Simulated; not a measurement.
# GaP: the cost of one run

Computed with an electronic-structure code (DFT PBE, scalar-relativistic, plane waves, PAW, unless a step's input says otherwise).

3 further runs of the same task are left out: 3 set aside as unsound or not needed.

## 1. The system as given

The structure is cubic, space group F-43m (No. 216). The conventional cell has a = 5.644 Å, b = 5.644 Å, c = 5.644 Å, α = 90.00°, β = 90.00°, γ = 90.00°. Around Mn (site symmetry -43m) lie 4 S at 2.44 Å. S (site symmetry -43m) is surrounded by 4 Mn at 2.44 Å.

Coordinates:

```
Mn S
1.0
     0.00000    2.82224    2.82224
     2.82224    0.00000    2.82224
     2.82224    2.82224    0.00000
Mn S
1 1
Cartesian
  0.0000 0.0000 0.0000
  4.2334 4.2334 4.2334
```

It is the result of an earlier relaxation at this level (volume 22.48 Å³/atom; gap on the mesh: none (metal), site moments up to 4.2 μB).

## 2. The film's bulk: GaP

Relaxed beforehand at this level: -2269.7787 eV/atom, gap on the mesh 1.58 eV.

Space group F-43m (No. 216). a = 5.505 Å, b = 5.505 Å, c = 5.505 Å, α = 90.00°, β = 90.00°, γ = 90.00°
```json
{"atom": "Ga", "site": "4a", "symmetry": "-43m", "x": "0.0000", "y": "0.0000", "z": "0.0000"}
{"atom": "P", "site": "4c", "symmetry": "-43m", "x": "0.2500", "y": "0.2500", "z": "0.2500"}
```


## 3. The film's bulk on the base's lattice

The (111) plane of GaP is fitted to the (111) plane of MnS, a strain of +2.5 % along x and +2.5 % along y; the third vector and the atoms relax.

Input file input.yaml:

```yaml
crystal:
  lattice:
    - [3.9912509068, 0.0, 0.0]
    - [-1.9956254534, 3.4565246781, 0.0]
    - [1.9956254534, -1.1521748927, 3.084391008]
  atoms:
    - { symbol: Ga, position: [0.0, 0.0, 0.0] }
    - { symbol: P, position: [0.75, 0.25, 0.75] }
basis:
  ecutwfc: 420
kpoints:
  mp_grid: { grid: [9, 9, 11] }
hamiltonian:
  xc: pbe
scf:
  occupations: { method: gaussian, width: 0.1 }
output:
  forces: true
  stress: true
  eigenvalues: true
relax:
  adjacent_minimum: "off"
  f_tol: 0.01
  max_steps: 50
  cell: { fix: [a, b, gamma], stress_tol: 0.1 }
```

Started as:

```console
$ dft run input.yaml --threads 2 --pin off --max-ram 5120MiB --backend cpu --events-out ev --progress --plain --runs-dir out
```

Q: Estimate wall time and peak memory on 2 threads of Intel Xeon Platinum 8488C (Sapphire Rapids), shared host.

About 34 s, with a peak of 0.51 GiB.
